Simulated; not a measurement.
**Br2H4N2Si: a few steps of dynamics**

Aim: follow Br2H4N2Si for 50 steps at constant energy (700 K) and see how far bonds stretch and how energy moves between motion and potential.

Computed with an electronic-structure code, Gaussian basis. Level: revPBE/def2-SVP with D4 dispersion.

## Step 1: Structure used throughout

An earlier PBE0-D4 in a triple-zeta def2 set relaxation fixed the geometry.

SMILES `N[Si](N)(Br)Br`, 9 atoms, charge 0, spin multiplicity 1.

Atoms are counted from 1 here; the program's logs count them from 0.

Bond lengths: N1–Si2 1.690 Å, N1–H6 1.008 Å, N1–H7 1.007 Å, Si2–N3 1.690 Å, Si2–Br4 2.227 Å, Si2–Br5 2.227 Å, N3–H8 1.008 Å, N3–H9 1.007 Å. Angles: Si2–N1–H6 119.6°, Si2–N1–H7 120.3°, H6–N1–H7 112.5°, N1–Si2–N3 108.8°, N1–Si2–Br4 104.5°, N1–Si2–Br5 116.7°, N3–Si2–Br4 116.7°, N3–Si2–Br5 104.5°, Br4–Si2–Br5 106.1°, Si2–N3–H8 119.6°, Si2–N3–H9 120.3°, H8–N3–H9 112.5°.

## Step 2: Dynamics

in.yaml reads:

```yaml
crystal:
  periodic: [false, false, false]
  atoms:
    - {symbol: N, position_ang: [-0.011132, 1.374819, -0.536703]}
    - {symbol: Si, position_ang: [0.313965, -0.248375, -0.195051]}
    - {symbol: N, position_ang: [-0.737897, -0.770691, 1.020666]}
    - {symbol: Br, position_ang: [2.490239, -0.293298, 0.276139]}
    - {symbol: Br, position_ang: [0.012016, -1.701566, -1.855577]}
    - {symbol: H, position_ang: [-0.948243, 1.654042, -0.780921]}
    - {symbol: H, position_ang: [0.689220, 1.952638, -0.971123]}
    - {symbol: H, position_ang: [-0.785019, -0.262783, 1.889926]}
    - {symbol: H, position_ang: [-0.934649, -1.751086, 1.135544]}
basis:
  gaussian: {orbitals: def2-SVP}
hamiltonian: {xc: {name: revPBE}, dispersion: d4}
md: {timestep: 0.5 fs, n_steps: 50, ensemble: nve, temperature: 700, initial_velocities: maxwell_boltzmann, seed: 476}
```

On the command line:

```console
$ dft run in.yaml --threads 4 --pin off --events-out ev --progress --plain --max-ram 11315MiB
```

What it wrote, cut to the lines that bear on the results:

```text
Functional definition: revPBE
  name "revPBE"
  cite "Zhang & Yang, Phys. Rev. Lett. 80, 890 (1998) doi:10.1103/PhysRevLett.80.890"
  cite "Perdew, Burke & Ernzerhof, Phys. Rev. Lett. 77, 3865 (1996) doi:10.1103/PhysRevLett.77.3865"
[...]
1462 factors; their error is unknown
[...]
mean field -150983.34656207 eV, -5548.5356459680 hartree, gradient 2.5e-5 eV, S^2 0.000000; 0 other end points of the search recorded, 0 dependent functions left out
[...]
reference -150983.34660660 eV, -5548.5356476045 hartree; 51, 51 occupied and 79, 79 virtual orbitals, 1462 factors
md step     0: t =     0.00 fs  T =   700.0 K  F+E_penalty+E_count = -150984.13275281 eV  E_kin = 0.633374 eV  conserved = -150983.49937881 eV  (28 SCF iters)
[...]
md step    12: t =     6.00 fs  T =   410.0 K  F+E_penalty+E_count = -150983.86683099 eV  E_kin = 0.370987 eV  conserved = -150983.49584391 eV  (29 SCF iters, 3 dispersion substeps)
[...]
md step    24: t =    12.00 fs  T =   260.7 K  F+E_penalty+E_count = -150983.73049442 eV  E_kin = 0.235931 eV  conserved = -150983.49456388 eV  (31 SCF iters, 3 dispersion substeps)
[...]
md step    36: t =    18.00 fs  T =   383.5 K  F+E_penalty+E_count = -150983.84259232 eV  E_kin = 0.346973 eV  conserved = -150983.49561899 eV  (29 SCF iters, 3 dispersion substeps)
[...]
md step    48: t =    24.00 fs  T =   345.2 K  F+E_penalty+E_count = -150983.80772318 eV  E_kin = 0.312369 eV  conserved = -150983.49535434 eV  (30 SCF iters, 3 dispersion substeps)
[...]
md step    49: t =    24.50 fs  T =   317.8 K  F+E_penalty+E_count = -150983.78248072 eV  E_kin = 0.287509 eV  conserved = -150983.49497216 eV  (30 SCF iters, 3 dispersion substeps)
[...]
md step    50: t =    25.00 fs  T =   303.4 K  F+E_penalty+E_count = -150983.76955139 eV  E_kin = 0.274522 eV  conserved = -150983.49502945 eV  (31 SCF iters, 3 dispersion substeps)
Total energy: -150983.76959778 eV, -5548.5511922436 hartree
Atom 0 at     0.029118     1.381901    -0.585711 Å, force    -2.567166     1.638351     0.358628 eV/Å
Atom 1 at     0.350053    -0.271489    -0.237518 Å, force    -1.068679     1.146578     0.942687 eV/Å
Atom 2 at    -0.689248    -0.769720     1.101680 Å, force     0.638305    -0.677623    -0.472106 eV/Å
Atom 3 at     2.482462    -0.276556     0.312132 Å, force     1.007463    -0.201658     0.004879 eV/Å
Atom 4 at    -0.015649    -1.714085    -1.886672 Å, force    -0.014054    -0.314383    -0.213156 eV/Å
Atom 5 at    -0.952811     1.864634    -0.407674 Å, force     2.420389    -1.523059    -0.502633 eV/Å
Atom 6 at     0.616923     2.009964    -1.143402 Å, force     0.028831    -0.304312     0.094760 eV/Å
Atom 7 at    -0.604271    -0.283853     2.029281 Å, force     0.190912    -0.638826    -0.908179 eV/Å
Atom 8 at    -0.469867    -1.800607     1.145477 Å, force    -0.636002     0.874931     0.695120 eV/Å
Dipole moment:    -0.209360     0.328108     0.221188 e Å
```

Wall time 87 s (4 threads of Arm Neoverse V1, shared host).

## Step 3: The trajectory

Every 4 steps, with energies from the start:

```
time (fs)  T (K)  potential (meV)  conserved (meV)  N1–H6 (Å)
      0.0    700              0.0             0.00      1.008
      2.0    465            218.4             6.04      0.949
      4.0    531            155.2             2.08      1.028
      6.0    410            265.9             3.53      1.109
      8.0    334            336.4             4.95      1.085
     10.0    412            262.0             0.99      0.983
     12.0    261            402.3             4.81      0.956
     14.0    328            339.9             3.04      1.051
     16.0    287            378.1             4.03      1.111
     18.0    383            290.2             3.76      1.059
     20.0    426            250.4             2.64      0.959
     22.0    403            271.0             2.50      0.975
     24.0    345            325.0             4.02      1.078
```

Positions (Å) and forces (eV/Å) at 25.0 fs:

```xyz
9

N     0.029    1.382   -0.586   -2.567    1.638    0.359
Si    0.350   -0.271   -0.238   -1.069    1.147    0.943
N    -0.689   -0.770    1.102    0.638   -0.678   -0.472
Br    2.482   -0.277    0.312    1.007   -0.202    0.005
Br   -0.016   -1.714   -1.887   -0.014   -0.314   -0.213
H    -0.953    1.865   -0.408    2.420   -1.523   -0.503
H     0.617    2.010   -1.143    0.029   -0.304    0.095
H    -0.604   -0.284    2.029    0.191   -0.639   -0.908
H    -0.470   -1.801    1.145   -0.636    0.875    0.695
```

## Step 4: Summary of results

```
                              quantity                          value
                                length             50 steps of 0.5 fs
     temperature, first and last frame                     700, 303 K
              temperature, second half  mean 356 K, from 287 to 460 K
                swing of the potential                        408 meV
largest change of the conserved energy                       6.04 meV
                        range of N1–H6               0.946 to 1.114 Å
```

What this shows: From 700 K at the start the temperature swings between 256 and 700 K: with 9 atoms it has no steady value yet; energy flows between kinetic and potential parts, and any thermostat adds or takes heat. The conserved energy moves by 6.04 meV, 1.5 % of the potential's swing, so the step is short enough for this stretch. N1–H6 swings most, by 0.17 Å; no bond breaks. A run of 25 fs gives no averages.
